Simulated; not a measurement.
**SnSe2: further runs on a relaxed guess**

The task, for SnSe2: locate the band edges and the effective masses and measure the bulk modulus from energies at several volumes.

Method: DFT PBE+D3(BJ), scalar-relativistic, plane waves, PAW.

1 further run of the same task is left out (set aside as unsound or not needed).

## (1) The system as given

It takes space group C2/m (No. 12, monoclinic). The conventional cell has a = 6.639 Å, b = 3.832 Å, c = 6.590 Å, α = 90.00°, β = 109.81°, γ = 90.00°. Sn (site symmetry 2/m) is surrounded by 6 Se at 2.73 Å. Se (site symmetry m) has 3 Sn at 2.73 Å as nearest neighbours.

Cell or atoms stand a little off a more symmetric structure (R-3m at a tolerance of 0.3 Å), so results at this geometry aren't those of that ideal crystal.

As a file:

```
Sn Se
1.0
     3.31921   -1.91589    0.02043
     3.31921    1.91589    0.02043
    -2.27160    0.00000    6.18560
Sn Se
1 2
Cartesian
  2.1834 0.0000 3.1132
  4.4056 0.0000 1.5345
  -0.0388 0.0000 4.6920
```

The cell was relaxed beforehand at this level, from a generated guess; it is a trial structure. At a tolerance of 0.02 Å it has space group C2/m (No. 12); it has 26.28 Å³/atom, an uncorrected energy of -0.35 eV/atom over the elements and, on its mesh, gap 0.08 eV.

## (2) Band edges anywhere in the zone

input.yaml

```yaml
crystal:
  lattice:
    - [3.3192101872, -1.9158870033, 0.0204251257]
    - [3.3192101872, 1.9158870033, 0.0204251257]
    - [-2.271596169, 0.0, 6.1856026328]
  atoms:
    - { symbol: Sn, position: [0.5, 0.5, 0.5] }
    - { symbol: Se, position: [0.7468550367, 0.7468550367, 0.2431420939] }
    - { symbol: Se, position: [0.2531449633, 0.2531449633, 0.7568579061] }
basis:
  ecutwfc: 420
kpoints:
  mp_grid: { grid: [12, 12, 6] }
  band_path: { path: [VBM, CBM], npoints: 2 }
hamiltonian:
  xc: pbe
  dispersion: d3bj
scf:
  occupations: { method: gaussian, width: 0.01 }
output:
  forces: false
  stress: false
  eigenvalues: true
checkpoint:
  read: start.run
  write: ck
  compress: false
  write_wavefunctions: false
  write_every: 100000
```

Command:

```console
> dft run input.yaml --threads 1 --pin off --max-ram 2560MiB --backend cpu --events-out ev --progress --plain --runs-dir out
```

Log (excerpt; [...] marks lines left out):

```text
[...]
SCF converged after 2 iterations
Free energy (F): -16964.384538 eV
[...]
E sigma→0 (E₀):  -16964.384538 eV
Fermi energy:    7.963725 eV
[...]
--- Band table (eV; the first three rows and the last of 242) ---
[...]
```

It took 30 s on 1 thread of Arm Neoverse V2, shared host; peak memory 0.6 GiB.

start.run is the saved state of the run that this one goes on from.

## (3) Eigenvalues a small step from each edge

Edit input.yaml of step 2 so:

```diff
@@ -13,3 +13,2 @@
   mp_grid: { grid: [12, 12, 6] }
-  band_path: { path: [VBM, CBM], npoints: 2 }
 hamiltonian:
@@ -23,2 +22,35 @@
   eigenvalues: true
+  eigenstates:
+    kpoints:
+      - [0.145833, -0.145833, 0.0]
+      - [0.156398374, -0.135267626, -0.007230715]
+      - [0.135267626, -0.156398374, 0.007230715]
+      - [0.139734542, -0.139734542, 0.0]
+      - [0.151931458, -0.151931458, 0.0]
+      - [0.145898015, -0.145767985, 0.019689385]
+      - [0.145767985, -0.145898015, -0.019689385]
+      - [0.148991587, -0.134049891, -0.005112888]
+      - [0.142674413, -0.157616109, 0.005112888]
+      - [0.15334982, -0.13831618, 0.00880961]
+      - [0.13831618, -0.15334982, -0.00880961]
+      - [0.141566712, -0.141474766, 0.013922497]
+      - [0.150099288, -0.150191234, -0.013922497]
+      - [0.148449512, -0.136174596, 0.007193016]
+      - [0.143216488, -0.155491404, -0.007193016]
+      - [0.0, 0.5, 0.5]
+      - [0.010565374, 0.510565374, 0.492769285]
+      - [-0.010565374, 0.489434626, 0.507230715]
+      - [-0.006098458, 0.506098458, 0.5]
+      - [0.006098458, 0.493901542, 0.5]
+      - [6.5015e-05, 0.500065015, 0.519689385]
+      - [-6.5015e-05, 0.499934985, 0.480310615]
+      - [0.003158587, 0.511783109, 0.494887112]
+      - [-0.003158587, 0.488216891, 0.505112888]
+      - [0.00751682, 0.50751682, 0.50880961]
+      - [-0.00751682, 0.49248318, 0.49119039]
+      - [-0.004266288, 0.504358234, 0.513922497]
+      - [0.004266288, 0.495641766, 0.486077503]
+      - [0.002616512, 0.509658404, 0.507193016]
+      - [-0.002616512, 0.490341596, 0.492806984]
+    e_range: [-1.569493, 1.569493]
 checkpoint:
```

Command:

```console
> dft run input.yaml --threads 1 --pin off --max-ram 2560MiB --backend cpu --events-out ev --progress --plain --runs-dir out
```

Log (excerpt; [...] marks lines left out):

```text
[...]
NSCF: frozen V_eff on 30 k-points
SCF converged after 2 iterations
Free energy (F): -16964.384538 eV
[...]
E sigma→0 (E₀):  -16964.384538 eV
Fermi energy:    7.963725 eV
[...]
--- Band table (eV; the first three rows and the last of 242) ---
[...]
```

It took 17 s on 1 thread of Arm Neoverse V2, shared host; peak memory 0.6 GiB.

The search puts the valence top at k = (0.146, -0.146, 0.000) and the conduction bottom at (0.000, 0.500, 0.500), 0.07 eV apart.

Curvature masses (electron masses; step 0.02 1/Å; n/a where the band is flat or the point is no extremum):

| carrier | band | x | y | z | [110] | [101] | [011] | [111] |
| --- | --- | --- | --- | --- | --- | --- | --- | --- |
| hole | 23 | 0.61 | 1.70 | 0.37 | 0.89 | 0.27 | 0.61 | 0.38 |
| electron | 24 | 0.25 | 0.36 | 0.41 | 0.42 | 0.37 | 0.57 | 0.67 |

Spin-orbit coupling is left out. With atoms this heavy it splits and remixes the bands at the edges, so these masses, of holes above all, would change.

## (4) Point at V/V0 = 0.97

input.yaml

```yaml
crystal:
  lattice:
    - [3.2856805192, -1.8965332861, 0.0202187972]
    - [3.2856805192, 1.8965332861, 0.0202187972]
    - [-2.2486491843, 0.0, 6.1231175261]
  atoms:
    - { symbol: Sn, position: [0.5, 0.5, 0.5] }
    - { symbol: Se, position: [0.7468550367, 0.7468550367, 0.2431420939] }
    - { symbol: Se, position: [0.2531449633, 0.2531449633, 0.7568579061] }
basis:
  ecutwfc: 420
kpoints:
  mp_grid: { grid: [12, 12, 6] }
hamiltonian:
  xc: pbe
  dispersion: d3bj
scf:
  occupations: { method: gaussian, width: 0.01 }
output:
  forces: true
  stress: true
  eigenvalues: true
  write_density: true
  write_potential: true
  elf: true
  volumetric_format: npy
relax:
  adjacent_minimum: "off"
  f_tol: 0.01
  max_steps: 30
  cell: { stress_tol: 0.1, fix: [volume] }
```

Command:

```console
> dft run input.yaml --threads 1 --pin off --max-ram 2560MiB --backend cpu --events-out ev --progress --plain --runs-dir out
```

Log:

```text
Warning: RAYON_NUM_THREADS=1 ignored (pool sized by the plan → 1); use --threads N
Engine: dft, aarch64-unknown-linux-gnu
Pseudopotentials: kind: paw
Pseudopotential: Sn, paw, valence charge 14, recommended cutoff 420 eV (normal), Sn.paw
Pseudopotential: Se, paw, valence charge 16, recommended cutoff 420 eV (normal), Se.paw
Functional definition: PBE
  parameter kappa = 0.804
  parameter beta = 0.06672455060314922
  exchange = pbe_x(kappa = kappa, mu = beta*pi^2/3)
  correlation = pbe_c(beta = beta)
Crystal: 3 atoms, lattice volume = 76.484 Å³
Basis set: ecut = 420 eV, 1491 PW (Γ), exchange–correlation on 54×54×90 points (8 copies of the dense FFT grid, shifted against one another)
Bands: 28, of which v1, the nominal top of the filled ones, is band 23 counted from 1 (22 counted from 0)
Symmetry: 4 space group operations
Space group: C2/m (ITA 12), of the structure as read, at distance tolerance 4.2e-5 Å
k-points: 242 of 864
Non-local potential: Sn, projectors of the file, l = 0: 2, l = 1: 2, l = 2: 2, l = 3: 2
Non-local potential: Se, projectors of the file, l = 0: 2, l = 1: 2, l = 2: 3, l = 3: 1
PAW form: soft (Blöchl's): semilocal exchange-correlation on the pseudo side does not see the compensation charge
PAW one-centre angular grid: Sn, 590 points (default); XC on 64 Gauss nodes
PAW one-centre angular grid: Se, 590 points (default); XC on 64 Gauss nodes
Initial density: superposition of atomic densities (neutral atoms: chi_scale 0, normalization atom), corrected by the library's trained network
Initial wavefunctions: pseudopotential atomic-orbital guess
Functional: x = pbe(κ = 0.804, μ = 0.2195149727645171), c = pbe(β = 0.06672455060314922)
SCF iter   1: F=—  HF=-16964.370241 eV  |F-HF|=—  |Δ(HF+E_count)|=         —  Δρ=1.50e-3  dr2=1.58e-3  ethr=1.77e-3  ⟨swp⟩=6.7  Hψ=30382  notcnv=0
preconditioner: auto → Resta (q_TF=auto, 2.507 Å⁻¹)  ε∞=2.8  [insulator: Δε(μ)=0.107 eV  Ē_g=16.156 eV  σ=0.010 eV  W_gap=1.00  n_scr=22 (ndim 8)  ℏωp=21.7 eV  f_vac=0.061  D(μ)=0.00/eV (n_scr^D=0)  ε∞_Penn≈2.8]
SCF iter   2: F=—  HF=-16964.369278 eV  |F-HF|=—  |Δ(HF+E_count)|=   9.63e-4  Δρ=7.52e-4  dr2=4.06e-4  ethr=3.43e-6  ⟨swp⟩=2.2  Hψ=15294  notcnv=0  defer=242
SCF iter   3: F=—  HF=-16964.369363 eV  |F-HF|=—  |Δ(HF+E_count)|=   8.49e-5  Δρ=3.30e-4  dr2=6.38e-5  ethr=8.82e-7  ⟨swp⟩=2.0  Hψ=13071  notcnv=0  defer=242
SCF iter   4: F=—  HF=-16964.369383 eV  |F-HF|=—  |Δ(HF+E_count)|=   2.04e-5  Δρ=1.08e-4  dr2=9.32e-6  ethr=1.39e-7  ⟨swp⟩=3.0  Hψ=11875  notcnv=0  defer=242
SCF iter   5: F=—  HF=-16964.369388 eV  |F-HF|=—  |Δ(HF+E_count)|=   4.52e-6  Δρ=2.59e-5  dr2=9.79e-7  ethr=2.03e-8  ⟨swp⟩=2.0  Hψ=9680  notcnv=0  defer=242
SCF iter   6: F=—  HF=-16964.369388 eV  |F-HF|=—  |Δ(HF+E_count)|=   5.19e-7  Δρ=1.06e-5  dr2=1.13e-7  ethr=2.13e-9  ⟨swp⟩=2.3  Hψ=10257  notcnv=0  defer=242
SCF iter   7: F=-16964.369389 eV  HF=-16964.369389 eV  |F-HF|=1.09e-8  |Δ(HF+E_count)|=   2.21e-7  Δρ=2.13e-6  dr2=4.42e-9  ethr=2.17e-10  ⟨swp⟩=12.1  Hψ=52486  notcnv=0
SCF 1 converged in 7 iterations: F = -16964.369389 eV  dr2 = 4.42e-9
relax step   1: F+E_penalty+E_count = -16964.36938871 eV  Δ(F+E_penalty+E_count) = +0.000e0 eV  max|allowed force component| = 2.610e-1 eV/Å  Δτ_max = 0.0000 Å  P = +2.113 GPa  Ω = 76.484 Å³  fix = [volume]  reactions: volume +2.113 GPa  (7 SCF iters, dr2 threshold 1.00e-7 eV, accepted)
Initial density: handed on by an earlier stage of this run
Initial wavefunctions: those handed on with the density
iter 1 solved again at ethr=3.99e-5 eV; its pass at ethr=3.10e-3 eV (dr2=1.84e-2 eV) is discarded
SCF iter   1: F=—  HF=-16964.355739 eV  |F-HF|=—  |Δ(HF+E_count)|=         —  Δρ=5.45e-3  dr2=2.15e-2  ethr=3.99e-5  ⟨swp⟩=2.0  Hψ=34610  notcnv=0
preconditioner: auto → LDOS  [insulator: Δε(μ)=0.022 eV  Ē_g=15.955 eV  σ=0.010 eV  W_gap=0.83  n_scr=22 (ndim 8)  ℏωp=21.7 eV  f_vac=0.042  D(μ)=0.59/eV (n_scr^D=2)  ε∞_Penn≈2.8  β→1.0]
SCF iter   2: F=—  HF=-16964.358036 eV  |F-HF|=—  |Δ(HF+E_count)|=   2.30e-3  Δρ=3.61e-3  dr2=3.35e-2  ethr=3.99e-5  ⟨swp⟩=3.0  Hψ=14766  notcnv=0
SCF iter   3: F=—  HF=-16964.349851 eV  |F-HF|=—  |Δ(HF+E_count)|=   8.19e-3  Δρ=8.01e-4  dr2=2.09e-3  ethr=3.99e-5  ⟨swp⟩=4.0  Hψ=14728  notcnv=0  defer=1
SCF iter   4: F=—  HF=-16964.349417 eV  |F-HF|=—  |Δ(HF+E_count)|=   4.34e-4  Δρ=1.68e-4  dr2=1.62e-5  ethr=4.54e-6  ⟨swp⟩=2.1  Hψ=9299  notcnv=0  defer=66
SCF iter   5: F=—  HF=-16964.349427 eV  |F-HF|=—  |Δ(HF+E_count)|=   1.02e-5  Δρ=3.68e-5  dr2=8.71e-7  ethr=3.52e-8  ⟨swp⟩=2.0  Hψ=11329  notcnv=0  defer=66
SCF iter   6: F=-16964.349427 eV  HF=-16964.349427 eV  |F-HF|=4.39e-9  |Δ(HF+E_count)|=   8.71e-8  Δρ=6.41e-6  dr2=1.79e-8  ethr=6.52e-10  ⟨swp⟩=10.9  Hψ=64068  notcnv=0
SCF 2 converged in 6 iterations: F = -16964.349427 eV  dr2 = 1.79e-8
relax step   2: F+E_penalty+E_count = -16964.34942704 eV  Δ(F+E_penalty+E_count) = +1.996e-2 eV  max|allowed force component| = 5.018e-1 eV/Å  Δτ_max = 0.0889 Å  P = -0.801 GPa  Ω = 76.484 Å³  energy of the carried Pulay correction = +5.998e-18 eV  fix = [volume]  (6 SCF iters, dr2 threshold 3.00e-7 eV, rejected (line search))
iter 1 solved again at ethr=2.18e-5 eV; its pass at ethr=3.10e-3 eV (dr2=1.00e-2 eV) is discarded
SCF iter   1: F=—  HF=-16964.381730 eV  |F-HF|=—  |Δ(HF+E_count)|=         —  Δρ=3.30e-3  dr2=9.04e-3  ethr=2.18e-5  ⟨swp⟩=1.6  Hψ=30742  notcnv=0
preconditioner: auto → LDOS  [metal: Δε(μ)=0.009 eV  Ē_g=16.072 eV  σ=0.010 eV  W_gap=0.45  n_scr=22 (ndim 8)  ℏωp=21.7 eV  f_vac=0.053  D(μ)=0.92/eV (n_scr^D=2)  β→1.0]
SCF iter   2: F=—  HF=-16964.381160 eV  |F-HF|=—  |Δ(HF+E_count)|=   5.70e-4  Δρ=1.91e-3  dr2=8.46e-3  ethr=1.97e-5  ⟨swp⟩=3.0  Hψ=14654  notcnv=0
SCF iter   3: F=—  HF=-16964.379042 eV  |F-HF|=—  |Δ(HF+E_count)|=   2.12e-3  Δρ=4.03e-4  dr2=4.56e-4  ethr=1.84e-5  ⟨swp⟩=3.1  Hψ=10693  notcnv=0
SCF iter   4: F=—  HF=-16964.378945 eV  |F-HF|=—  |Δ(HF+E_count)|=   9.70e-5  Δρ=7.72e-5  dr2=3.19e-6  ethr=9.91e-7  ⟨swp⟩=2.1  Hψ=9728  notcnv=0
SCF iter   5: F=—  HF=-16964.378939 eV  |F-HF|=—  |Δ(HF+E_count)|=   5.33e-6  Δρ=2.56e-5  dr2=5.83e-7  ethr=6.94e-9  ⟨swp⟩=2.0  Hψ=12344  notcnv=0
SCF iter   6: F=—  HF=-16964.378939 eV  |F-HF|=—  |Δ(HF+E_count)|=   6.94e-7  Δρ=6.13e-6  dr2=1.43e-8  ethr=1.27e-9  ⟨swp⟩=2.0  Hψ=12344  notcnv=0
SCF iter   7: F=—  HF=-16964.378939 eV  |F-HF|=—  |Δ(HF+E_count)|=   8.85e-9  Δρ=1.85e-6  dr2=2.10e-9  ethr=3.10e-11  ⟨swp⟩=2.0  Hψ=12344  notcnv=0
SCF iter   8: F=—  HF=-16964.378939 eV  |F-HF|=—  |Δ(HF+E_count)|=   7.23e-9  Δρ=5.41e-7  dr2=1.36e-10  ethr=4.56e-12  ⟨swp⟩=2.0  Hψ=12344  notcnv=0
SCF iter   9: F=—  HF=-16964.378939 eV  |F-HF|=—  |Δ(HF+E_count)|=  6.62e-10  Δρ=1.64e-7  dr2=1.37e-11  ethr=1.00e-12  ⟨swp⟩=6.2  Hψ=35540  notcnv=0
SCF iter  10: F=-16964.378939 eV  HF=-16964.378939 eV  |F-HF|=3.64e-12  |Δ(HF+E_count)|=  5.46e-11  Δρ=1.88e-8  dr2=1.28e-13  ethr=1.00e-12  ⟨swp⟩=6.0  Hψ=32102  notcnv=0
the search or the solves at the SCF's close seem to have found levels that the self-consistency loop had missed (the run counts 1). By its estimate they hold under 1e-12 electrons; where the run keeps them, the occupations were computed again with them
SCF 3 converged in 10 iterations: F = -16964.378939 eV  dr2 = 1.28e-13
relax step   3: F+E_penalty+E_count = -16964.37893875 eV  Δ(F+E_penalty+E_count) = -9.550e-3 eV  max|allowed force component| = 2.175e-2 eV/Å  Δτ_max = 0.0374 Å  P = +0.793 GPa  Ω = 76.484 Å³  energy of the carried Pulay correction = +5.998e-18 eV  fix = [volume]  reactions: volume +0.793 GPa  (10 SCF iters, accepted)
Basis set: ecut = 420 eV, 1483 PW (Γ), exchange–correlation on 54×54×90 points (8 copies of the dense FFT grid, shifted against one another)
iter 1 solved again at ethr=5.78e-8 eV; its pass at ethr=3.10e-3 eV (dr2=2.66e-5 eV) is discarded
SCF iter   1: F=—  HF=-16964.379157 eV  |F-HF|=—  |Δ(HF+E_count)|=         —  Δρ=1.74e-4  dr2=3.10e-5  ethr=5.78e-8  ⟨swp⟩=3.0  Hψ=36456  notcnv=0
preconditioner: auto → LDOS  [metal: Δε(μ)=0.007 eV  Ē_g=16.081 eV  σ=0.010 eV  W_gap=0.38  n_scr=22 (ndim 8)  ℏωp=21.7 eV  f_vac=0.053  D(μ)=1.01/eV (n_scr^D=2)  β→1.0]
SCF iter   2: F=—  HF=-16964.379145 eV  |F-HF|=—  |Δ(HF+E_count)|=   1.22e-5  Δρ=6.91e-5  dr2=1.28e-5  ethr=5.78e-8  ⟨swp⟩=2.0  Hψ=8714  notcnv=0
SCF iter   3: F=—  HF=-16964.379143 eV  |F-HF|=—  |Δ(HF+E_count)|=   2.36e-6  Δρ=2.94e-5  dr2=2.54e-6  ethr=2.79e-8  ⟨swp⟩=2.0  Hψ=8073  notcnv=0
SCF iter   4: F=-16964.379142 eV  HF=-16964.379142 eV  |F-HF|=6.02e-8  |Δ(HF+E_count)|=   5.68e-7  Δρ=6.24e-6  dr2=8.26e-8  ethr=1.98e-10  ⟨swp⟩=7.3  Hψ=45001  notcnv=0
SCF 4 converged in 4 iterations: F = -16964.379142 eV  dr2 = 8.26e-8
relax step   4: F+E_penalty+E_count = -16964.37914218 eV  Δ(F+E_penalty+E_count) = -2.034e-4 eV  max|allowed force component| = 4.273e-3 eV/Å  Δτ_max = 0.0011 Å  P = +0.786 GPa  Ω = 76.484 Å³  energy of the carried Pulay correction = +5.998e-18 eV  fix = [volume]  reactions: volume +0.786 GPa  (4 SCF iters, dr2 threshold 9.12e-8 eV, accepted)
Initial wavefunctions: pseudopotential atomic-orbital guess (no wavefunctions were taken with the density)
iter 1 solved again at ethr=1.30e-7 eV; its pass at ethr=3.10e-3 eV (dr2=5.97e-5 eV) is discarded
SCF iter   1: F=—  HF=-16964.377553 eV  |F-HF|=—  |Δ(HF+E_count)|=         —  Δρ=3.16e-4  dr2=1.71e-6  ethr=1.30e-7  ⟨swp⟩=3.1  Hψ=47259  notcnv=0
Step cancelled. What follows is not a result of the run: it is the report of the last solve that finished, which converged after 4 SCF iterations.
Free energy (F): -16964.379142 eV
Harris-Foulkes:  -16964.379142 eV  (|F-HF|=6.02e-8)
Internal energy: -16964.379092 eV  (E = F + TS)
E sigma→0 (E₀):  -16964.379117 eV
Entropy (-TS):   -0.000050 eV (-0.017 meV/atom)
Fermi energy:    8.444012 eV
--- Per-component energies (eV) ---
  E_band       = -849.974965
  E_kinetic    = 425.033326
  E_local      = -5890.042195  (includes V_loc(G=0)·N_el)
  E_nonlocal   = -1222.406246
  E_hartree    = 3026.840683
  E_xc         = -589.912464
  E_vxc        = -291.441603  (∫ρ·V_xc dr)
  E_paw        = -7963.688328  (= ΣΔE_a)
  E_vpaw       = 75.196316  (= ΣTr[D̂ρ^β])
  E_aug_tail   = -0.001201  (compensation charges beyond the density's cutoff)
  E_ewald      = -4749.109010
  E_disp       = -1.093657  (pairwise vdW)
  E_smearing   = -0.000050  (= −TS)
  E_closure    = -0.000000  (closes the sum)
  Σ components = -16964.379142   (vs F -16964.379142, Δ=0.00e0)
--- Forces (eV/Å), atoms counted from 1 ---
  atom   1  Sn    -0.00000000     0.00000000    -0.00000000
  atom   2  Se     0.00091530     0.00000000     0.00427311
  atom   3  Se    -0.00091530    -0.00000000    -0.00427311
  max |Σ_I F_I| component: 1.08e-19 eV/Å
--- Stress (GPa, compression-positive) ---
        0.767170       0.000000       0.008834
        0.000000       0.764632      -0.000000
        0.008834      -0.000000       0.712328
  P = ⅓ Tr σ = 0.7480 GPa (7.480 kbar)
--- Band table (eV; the first three rows and the last of 242) ---
  k-point 0: bands = ["-38.5439", "-38.5439", "-38.5439", "-38.5439", "-38.5194", "-38.5193", "-38.5187", "-38.5185", "-38.5095", "-38.5093", "-12.9761", "-12.9761", "-12.9417", "-12.9295", "-12.9295", "-5.5568", "-3.8516", "1.9516", "7.7785", "7.7804", "7.9190", "7.9249", "8.2105", "9.1925", "11.3479", "12.7093", "12.7132", "16.6850"]
  k-point 1: bands = ["-38.5439", "-38.5439", "-38.5439", "-38.5439", "-38.5194", "-38.5192", "-38.5187", "-38.5186", "-38.5095", "-38.5093", "-12.9760", "-12.9760", "-12.9416", "-12.9295", "-12.9295", "-5.5023", "-3.9649", "2.1732", "7.4530", "7.6799", "7.6826", "8.0199", "8.0206", "9.8582", "11.3608", "12.7408", "12.7427", "16.5841"]
  k-point 2: bands = ["-38.5439", "-38.5439", "-38.5439", "-38.5439", "-38.5193", "-38.5191", "-38.5189", "-38.5187", "-38.5095", "-38.5093", "-12.9760", "-12.9760", "-12.9415", "-12.9295", "-12.9295", "-5.3684", "-4.2090", "2.6857", "6.4669", "7.5735", "7.5784", "8.1242", "8.1269", "10.6157", "11.3705", "12.8072", "12.8091", "16.0075"]
  k-point 241: bands = ["-38.5439", "-38.5438", "-38.5434", "-38.5433", "-38.5193", "-38.5192", "-38.5191", "-38.5188", "-38.5091", "-38.5091", "-13.0266", "-12.9542", "-12.9530", "-12.9094", "-12.9078", "-3.8377", "-3.6026", "1.2556", "3.8635", "5.4638", "6.0423", "6.5394", "7.4825", "9.5202", "12.0930", "14.4161", "14.5912", "14.8686"]
End of that report.
Error: SIGTERM received: cancelled by the caller after 1 completed SCF iterations
```

Wall time 1.9 min (1 thread of Arm Neoverse V2, shared host).

The run hit its time limit, so its numbers aren't used.

(Part 1 of 2 ends here.)
